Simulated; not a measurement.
# TaRu: energy landscapes, part 2 of 3

The task, for TaRu: compute the harmonic modes and freeze in mode 4 at growing amplitude.

DFT PBEsol, scalar-relativistic, plane waves, PAW. Earlier steps stand in the parts before.

## 6. x = 0.090 Å

Input file input.yaml:

```yaml
crystal:
  lattice:
    - [-3.139806798, 0.0, -3.139806798]
    - [0.0, -3.139806798, -3.139806798]
    - [-3.139806798, -3.139806798, 0.0]
  atoms:
    - { symbol: Ta, position: [0.25, 0.25, 0.25] }
    - { symbol: Ta, position: [0.75, 0.75, 0.75] }
    - { symbol: Ru, position: [-0.0082746372, -0.0082746372, -0.0082746372] }
    - { symbol: Ru, position: [0.5082746372, 0.5082746372, 0.5082746372] }
basis:
  ecutwfc: 420
kpoints:
  mp_grid: { grid: [16, 16, 16] }
hamiltonian:
  xc: pbesol
scf:
  occupations: { method: gaussian, width: 0.15 }
output:
  forces: true
  stress: true
  eigenvalues: true
  write_density: true
  write_potential: true
  elf: true
  volumetric_format: npy
```

Launch:

```bash
$ dft run input.yaml --threads 2 --pin off --max-ram 5120MiB --backend cpu --events-out ev --progress --plain --runs-dir out
```

The program printed:

```text
[... 32 lines left out ...]
SCF 1 converged in 7 iterations: F = -31247.033714 eV  dr2 = 4.09e-9
SCF converged after 7 iterations
Free energy (F): -31247.033714 eV
Harris-Foulkes:  -31247.033714 eV  (|F-HF|=2.88e-9)
Internal energy: -31246.976179 eV  (E = F + TS)
E sigma→0 (E₀):  -31247.004947 eV
Entropy (-TS):   -0.057535 eV (-14.384 meV/atom)
Fermi energy:    22.015223 eV
--- Per-component energies (eV) ---
  E_band       = -322.114773
  E_kinetic    = 1764.454895
  E_local      = -3802.292889  (includes V_loc(G=0)·N_el)
  E_nonlocal   = 724.894556
  E_hartree    = 1277.033831
  E_xc         = -814.490453
  E_vxc        = -887.016928  (∫ρ·V_xc dr)
  E_paw        = -23344.620928  (= ΣΔE_a)
  E_vpaw       = -676.223905  (= ΣTr[D̂ρ^β])
  E_aug_tail   = -0.000148  (compensation charges beyond the density's cutoff)
  E_ewald      = -7052.888929
  E_core_change = 0.933885  (= ΣΔE_core)
  E_smearing   = -0.057535  (= −TS)
  E_closure    = 0.000000  (closes the sum)
  Σ components = -31247.033714   (vs F -31247.033714, Δ=0.00e0)
--- Forces (eV/Å), atoms counted from 1 ---
  atom   1  Ta    -0.00000000    -0.00000000    -0.00000000
  atom   2  Ta    -0.00000000    -0.00000000    -0.00000000
  atom   3  Ru    -0.29795498    -0.29795498    -0.29795498
  atom   4  Ru     0.29795498     0.29795498     0.29795498
  max |Σ_I F_I| component: 1.11e-16 eV/Å
--- Stress (GPa, compression-positive) ---
        0.993228       0.346267       0.346267
        0.346267       0.993228       0.346267
        0.346267       0.346267       0.993228
  P = ⅓ Tr σ = 0.9932 GPa (9.932 kbar)
--- Band table (eV; the first three rows and the last of 417) ---
  k-point 0: bands = ["-51.1004", "-51.0702", "-46.4605", "-46.4189", "-21.2011", "-21.2011", "-21.1962", "-21.1125", "-21.1047", "-21.1047", "-13.1290", "-13.1290", "-13.1277", "-12.8181", "-12.8181", "-12.8164", "13.0086", "15.8623", "15.8623", "18.1646", "18.1646", "18.2212", "18.9379", "18.9584", "18.9584", "19.5563", "19.6198", "19.6198", "21.7387", "21.7387", "23.0687", "23.0687", "26.2593", "26.2593", "26.3187"]
  k-point 1: bands = ["-51.1001", "-51.0704", "-46.4602", "-46.4193", "-21.2012", "-21.2007", "-21.1957", "-21.1130", "-21.1054", "-21.1046", "-13.1258", "-13.1248", "-13.1237", "-12.8236", "-12.8209", "-12.8194", "13.0768", "15.9049", "15.9055", "18.0191", "18.1400", "18.1876", "18.9565", "18.9704", "19.0192", "19.5405", "19.5971", "19.6707", "21.7648", "21.7705", "23.0464", "23.0469", "25.8963", "26.1745", "26.2214"]
  k-point 2: bands = ["-51.0991", "-51.0712", "-46.4594", "-46.4206", "-21.2014", "-21.1994", "-21.1943", "-21.1147", "-21.1075", "-21.1044", "-13.1163", "-13.1153", "-13.1098", "-12.8394", "-12.8294", "-12.8279", "13.2775", "16.0302", "16.0333", "17.7279", "18.0832", "18.1194", "18.9817", "18.9880", "19.0604", "19.4843", "19.5281", "19.8232", "21.8407", "21.8640", "22.9906", "22.9937", "25.0415", "25.9435", "25.9738"]
  k-point 416: bands = ["-51.0904", "-51.0781", "-46.4455", "-46.4381", "-21.1771", "-21.1771", "-21.1634", "-21.1403", "-21.1360", "-21.1360", "-12.9901", "-12.9707", "-12.9701", "-12.9701", "-12.9677", "-12.9677", "16.1854", "16.4532", "17.8147", "17.8147", "17.8779", "18.0216", "18.0216", "18.1859", "18.1859", "18.6974", "18.6974", "18.7146", "22.8929", "22.8929", "23.1838", "23.1838", "23.7998", "23.7998", "24.3111"]
```

It took 20 s on 2 threads of AMD EPYC 7R43 (Zen 3), shared host; peak memory 0.87 GiB.

Axes a, b and c in the maps are those of this run's conventional cell (a, b, c = 4.440, 4.440, 10.877 Å).

Density in a lattice plane of the grid's cell (edges 4.44 and 10.88 Å, at 0.000 of the third edge), which holds Ta and Ru.

Ten even steps from ' ' (0.23 e/Å³) to '@' (10.09 e/Å³):
```
==::              ::
                    
                    
--::              ::
::==              ==
--::              ::
                    
                    
==::              ::
@@##..          ..##
##--              --
                    
                    
--::              ::
::==              ==
--::              ::
                    
                    
##--              --
@@##..          ..##
```
Columns run along the first of these edges and rows up along the second, over one cell in 10 and 20 even steps from the bottom left corner. Atoms in the plane (fractional): Ta at (1.00, 0.75), Ta at (1.00, 0.25), Ru at (1.00, 0.01), Ru at (1.00, 0.49).

ELF in the same plane.

Ten even steps from ' ' (0.03) to '@' (0.70):
```
@@**--====--====--**
==--==++------++==--
::::==++======++==::
@@@@::====--====::@@
  %%++--++==++--++%%
@@@@::====--====::@@
::::==++======++==::
==--==++------++==--
@@**--====--====--**
::@@++==++==++==++@@
@@%%--====--====--%%
++====++==--==++====
----==++======++==--
@@@@::==++==++==::@@
  %%++--++==++--++%%
@@@@::==++==++==::@@
----==++======++==--
++====++==--==++====
@@%%--====--====--%%
::@@++==++==++==++@@
```
Columns run along the first of these edges and rows up along the second, over one cell in 10 and 20 even steps from the bottom left corner. Atoms in the plane (fractional): Ta at (1.00, 0.75), Ta at (1.00, 0.25), Ru at (1.00, 0.01), Ru at (1.00, 0.49).

Both are smooth fields of the valence electrons: close to the nuclei they are not physical.

## 7. At x = -0.060 Å

input.yaml: that of step 6 with these lines changed.

```diff
@@ -8,4 +8,4 @@
     - { symbol: Ta, position: [0.75, 0.75, 0.75] }
-    - { symbol: Ru, position: [-0.0082746372, -0.0082746372, -0.0082746372] }
-    - { symbol: Ru, position: [0.5082746372, 0.5082746372, 0.5082746372] }
+    - { symbol: Ru, position: [0.0055164248, 0.0055164248, 0.0055164248] }
+    - { symbol: Ru, position: [0.4944835752, 0.4944835752, 0.4944835752] }
 basis:
```

Launch:

```bash
$ dft run input.yaml --threads 2 --pin off --max-ram 5120MiB --backend cpu --events-out ev --progress --plain --runs-dir out
```

The program printed:

```text
[... 32 lines left out ...]
SCF 1 converged in 7 iterations: F = -31247.056063 eV  dr2 = 1.18e-8
SCF converged after 7 iterations
Free energy (F): -31247.056063 eV
Harris-Foulkes:  -31247.056063 eV  (|F-HF|=7.92e-9)
Internal energy: -31246.993054 eV  (E = F + TS)
E sigma→0 (E₀):  -31247.024558 eV
Entropy (-TS):   -0.063009 eV (-15.752 meV/atom)
Fermi energy:    22.043130 eV
--- Per-component energies (eV) ---
  E_band       = -322.042326
  E_kinetic    = 1764.160338
  E_local      = -3794.014820  (includes V_loc(G=0)·N_el)
  E_nonlocal   = 724.820038
  E_hartree    = 1273.028221
  E_xc         = -814.404396
  E_vxc        = -886.903324  (∫ρ·V_xc dr)
  E_paw        = -23344.576832  (= ΣΔE_a)
  E_vpaw       = -676.164423  (= ΣTr[D̂ρ^β])
  E_aug_tail   = -0.000139  (compensation charges beyond the density's cutoff)
  E_ewald      = -7056.939350
  E_core_change = 0.933885  (= ΣΔE_core)
  E_smearing   = -0.063009  (= −TS)
  E_closure    = -0.000000  (closes the sum)
  Σ components = -31247.056063   (vs F -31247.056063, Δ=0.00e0)
--- Forces (eV/Å), atoms counted from 1 ---
  atom   1  Ta    -0.00000000     0.00000000    -0.00000000
  atom   2  Ta    -0.00000000     0.00000000    -0.00000000
  atom   3  Ru     0.14250113     0.14250113     0.14250113
  atom   4  Ru    -0.14250113    -0.14250113    -0.14250113
  max |Σ_I F_I| component: 2.78e-17 eV/Å
--- Stress (GPa, compression-positive) ---
        0.469434       0.160717       0.160717
        0.160717       0.469434       0.160717
        0.160717       0.160717       0.469434
  P = ⅓ Tr σ = 0.4694 GPa (4.694 kbar)
--- Band table (eV; the first three rows and the last of 417) ---
  k-point 0: bands = ["-51.1034", "-51.0746", "-46.4593", "-46.4180", "-21.2012", "-21.2012", "-21.1989", "-21.1125", "-21.1093", "-21.1093", "-13.1271", "-13.1271", "-13.1269", "-12.8157", "-12.8157", "-12.8154", "13.0058", "15.8631", "15.8631", "18.1733", "18.1733", "18.1983", "18.9545", "18.9636", "18.9636", "19.5680", "19.5966", "19.5966", "21.7575", "21.7575", "23.0767", "23.0767", "26.2844", "26.2844", "26.3104"]
  k-point 1: bands = ["-51.1031", "-51.0748", "-46.4590", "-46.4184", "-21.2012", "-21.2007", "-21.1983", "-21.1132", "-21.1102", "-21.1092", "-13.1239", "-13.1237", "-13.1220", "-12.8213", "-12.8186", "-12.8183", "13.0740", "15.9063", "15.9066", "18.0258", "18.1478", "18.1684", "18.9713", "18.9774", "19.0248", "19.5491", "19.5741", "19.6483", "21.7869", "21.7894", "23.0527", "23.0529", "25.9101", "26.1958", "26.2160"]
  k-point 2: bands = ["-51.1022", "-51.0756", "-46.4581", "-46.4197", "-21.2010", "-21.1989", "-21.1966", "-21.1155", "-21.1126", "-21.1092", "-13.1144", "-13.1143", "-13.1080", "-12.8372", "-12.8270", "-12.8268", "13.2746", "16.0339", "16.0352", "17.7323", "18.0889", "18.1046", "18.9973", "18.9996", "19.0642", "19.4859", "19.5056", "19.8007", "21.8733", "21.8838", "22.9922", "22.9935", "25.0382", "25.9564", "25.9694"]
  k-point 416: bands = ["-51.0920", "-51.0839", "-46.4422", "-46.4391", "-21.1724", "-21.1724", "-21.1613", "-21.1458", "-21.1453", "-21.1453", "-12.9836", "-12.9746", "-12.9680", "-12.9680", "-12.9657", "-12.9657", "16.2324", "16.4086", "17.8750", "17.8750", "18.0049", "18.1135", "18.1135", "18.1411", "18.1411", "18.5629", "18.5798", "18.5798", "22.9584", "22.9584", "23.1563", "23.1563", "23.8768", "23.8768", "24.2149"]
```

It took 20 s on 2 threads of AMD EPYC 7R43 (Zen 3), shared host; peak memory 0.87 GiB.

The maps below are laid out on this run's own conventional cell (a, b, c = 4.440, 4.440, 10.877 Å).

Density in a lattice plane of the grid's cell (edges 4.44 and 10.88 Å, at 0.000 of the third edge), which holds Ta and Ru.

Ten even steps from '0' (0.24 e/Å³) to '9' (10.10 e/Å³):
```
6300000003
0000000000
0000000000
3200000002
2400000004
3200000002
0000000000
0000000000
6300000003
9710000017
4200000002
0000000000
0000000000
3200000002
2400000004
3200000002
0000000000
0000000000
4200000002
9710000017
```
Columns run along the first of these edges and rows up along the second, over one cell in 10 and 20 even steps from the bottom left corner. Atoms in the plane (fractional): Ta at (1.00, 0.75), Ta at (1.00, 0.25), Ru at (1.00, 0.99), Ru at (1.00, 0.51).

ELF in the same plane.

Ten even steps from '0' (0.03) to '9' (0.70):
```
9834434438
4445434544
3245444542
9924545429
0853545358
9924545429
3245444542
4445434544
9834434438
2954545459
9734434437
4345333543
2245444542
9924434429
0853545358
9924434429
2245444542
4345333543
9734434437
2954545459
```
Columns run along the first of these edges and rows up along the second, over one cell in 10 and 20 even steps from the bottom left corner. Atoms in the plane (fractional): Ta at (1.00, 0.75), Ta at (1.00, 0.25), Ru at (1.00, 0.99), Ru at (1.00, 0.51).

Both are smooth fields of the valence electrons: close to the nuclei they are not physical.

## 8. Point x = 0.030 Å

input.yaml: that of step 7 with these lines changed.

```diff
@@ -8,4 +8,4 @@
     - { symbol: Ta, position: [0.75, 0.75, 0.75] }
-    - { symbol: Ru, position: [0.0055164248, 0.0055164248, 0.0055164248] }
-    - { symbol: Ru, position: [0.4944835752, 0.4944835752, 0.4944835752] }
+    - { symbol: Ru, position: [-0.0027582124, -0.0027582124, -0.0027582124] }
+    - { symbol: Ru, position: [0.5027582124, 0.5027582124, 0.5027582124] }
 basis:
```

Launch:

```bash
$ dft run input.yaml --threads 2 --pin off --max-ram 5120MiB --backend cpu --events-out ev --progress --plain --runs-dir out
```

The program printed:

```text
[... 32 lines left out ...]
SCF 1 converged in 7 iterations: F = -31247.065629 eV  dr2 = 1.46e-8
SCF converged after 7 iterations
Free energy (F): -31247.065629 eV
Harris-Foulkes:  -31247.065629 eV  (|F-HF|=9.92e-9)
Internal energy: -31246.997475 eV  (E = F + TS)
E sigma→0 (E₀):  -31247.031552 eV
Entropy (-TS):   -0.068154 eV (-17.038 meV/atom)
Fermi energy:    22.059693 eV
--- Per-component energies (eV) ---
  E_band       = -321.988405
  E_kinetic    = 1763.995325
  E_local      = -3789.053456  (includes V_loc(G=0)·N_el)
  E_nonlocal   = 724.785036
  E_hartree    = 1270.623403
  E_xc         = -814.351300
  E_vxc        = -886.833360  (∫ρ·V_xc dr)
  E_paw        = -23344.553873  (= ΣΔE_a)
  E_vpaw       = -676.132466  (= ΣTr[D̂ρ^β])
  E_aug_tail   = -0.000130  (compensation charges beyond the density's cutoff)
  E_ewald      = -7059.376366
  E_core_change = 0.933885  (= ΣΔE_core)
  E_smearing   = -0.068154  (= −TS)
  E_closure    = 0.000000  (closes the sum)
  Σ components = -31247.065629   (vs F -31247.065629, Δ=0.00e0)
--- Forces (eV/Å), atoms counted from 1 ---
  atom   1  Ta     0.00000000     0.00000000     0.00000000
  atom   2  Ta    -0.00000000     0.00000000     0.00000000
  atom   3  Ru    -0.05160033    -0.05160033    -0.05160033
  atom   4  Ru     0.05160033     0.05160033     0.05160033
  max |Σ_I F_I| component: 1.39e-17 eV/Å
--- Stress (GPa, compression-positive) ---
        0.152289       0.038582       0.038582
        0.038582       0.152289       0.038582
        0.038582       0.038582       0.152289
  P = ⅓ Tr σ = 0.1523 GPa (1.523 kbar)
--- Band table (eV; the first three rows and the last of 417) ---
  k-point 0: bands = ["-51.1063", "-51.0782", "-46.4568", "-46.4155", "-21.2022", "-21.2022", "-21.2016", "-21.1137", "-21.1129", "-21.1129", "-13.1245", "-13.1244", "-13.1244", "-12.8128", "-12.8128", "-12.8128", "13.0041", "15.8634", "15.8634", "18.1781", "18.1781", "18.1843", "18.9649", "18.9672", "18.9672", "19.5747", "19.5818", "19.5818", "21.7678", "21.7678", "23.0819", "23.0819", "26.3000", "26.3000", "26.3064"]
  k-point 1: bands = ["-51.1059", "-51.0784", "-46.4565", "-46.4159", "-21.2021", "-21.2015", "-21.2010", "-21.1146", "-21.1139", "-21.1129", "-13.1213", "-13.1212", "-13.1194", "-12.8184", "-12.8157", "-12.8156", "13.0723", "15.9070", "15.9071", "18.0290", "18.1520", "18.1570", "18.9805", "18.9821", "19.0286", "19.5533", "19.5595", "19.6347", "21.7992", "21.7999", "23.0568", "23.0568", "25.9185", "26.2091", "26.2141"]
  k-point 2: bands = ["-51.1050", "-51.0792", "-46.4556", "-46.4172", "-21.2017", "-21.1995", "-21.1990", "-21.1173", "-21.1167", "-21.1129", "-13.1118", "-13.1118", "-13.1053", "-12.8344", "-12.8241", "-12.8241", "13.2728", "16.0359", "16.0362", "17.7343", "18.0920", "18.0958", "19.0066", "19.0071", "19.0672", "19.4862", "19.4911", "19.7865", "21.8924", "21.8950", "22.9933", "22.9936", "25.0364", "25.9646", "25.9677"]
  k-point 416: bands = ["-51.0932", "-51.0892", "-46.4385", "-46.4378", "-21.1679", "-21.1679", "-21.1596", "-21.1544", "-21.1544", "-21.1518", "-12.9777", "-12.9750", "-12.9648", "-12.9648", "-12.9634", "-12.9634", "16.2775", "16.3647", "17.9362", "17.9362", "18.0600", "18.0600", "18.1371", "18.2412", "18.2412", "18.4159", "18.4644", "18.4644", "23.0189", "23.0189", "23.1191", "23.1191", "23.9562", "23.9562", "24.1245"]
```

Wall time 19 s (2 threads of AMD EPYC 7R43 (Zen 3), shared host); peak memory 0.87 GiB.

Axes a, b and c in the maps are those of this run's conventional cell (a, b, c = 4.440, 4.440, 10.877 Å).

Density in a lattice plane of the grid's cell (edges 4.44 and 10.88 Å, at 0.000 of the third edge), which holds Ta and Ru.

Values in e/Å³, 12 rows by 6 columns:
```
 1.14  0.39  0.26  0.32  0.26  0.39
 1.09  0.36  0.28  0.36  0.28  0.36
 3.12  2.15  0.27  0.27  0.27  2.15
 1.09  0.36  0.28  0.36  0.28  0.36
 1.13  0.40  0.26  0.32  0.26  0.40
10.11  2.60  0.28  0.24  0.28  2.60
 1.53  0.45  0.27  0.33  0.27  0.45
 1.12  0.36  0.28  0.36  0.28  0.36
 3.12  2.15  0.26  0.25  0.26  2.15
 1.12  0.36  0.28  0.36  0.28  0.36
 1.53  0.45  0.27  0.33  0.27  0.45
10.11  2.60  0.28  0.24  0.28  2.60
```
Columns run along the first of these edges and rows up along the second, over one cell in 6 and 12 even steps from the bottom left corner. Atoms in the plane (fractional): Ta at (1.00, 0.75), Ta at (1.00, 0.25), Ru at (1.00, 0.00), Ru at (1.00, 0.50).

ELF in the same plane.

Ten even steps from '0' (0.03) to '9' (0.70):
```
9734434437
4345333543
2245444542
9924444429
0853545358
9924444429
2245444542
4345333543
9734434437
2954545459
9834434438
4445434544
3245444542
9924545429
0853545358
9924545429
3245444542
4445434544
9834434438
1954545459
```
Columns run along the first of these edges and rows up along the second, over one cell in 10 and 20 even steps from the bottom left corner. Atoms in the plane (fractional): Ta at (1.00, 0.75), Ta at (1.00, 0.25), Ru at (1.00, 0.00), Ru at (1.00, 0.50).

Both are smooth fields of the valence electrons: close to the nuclei they are not physical.

(Part 2 of 3 ends here.)
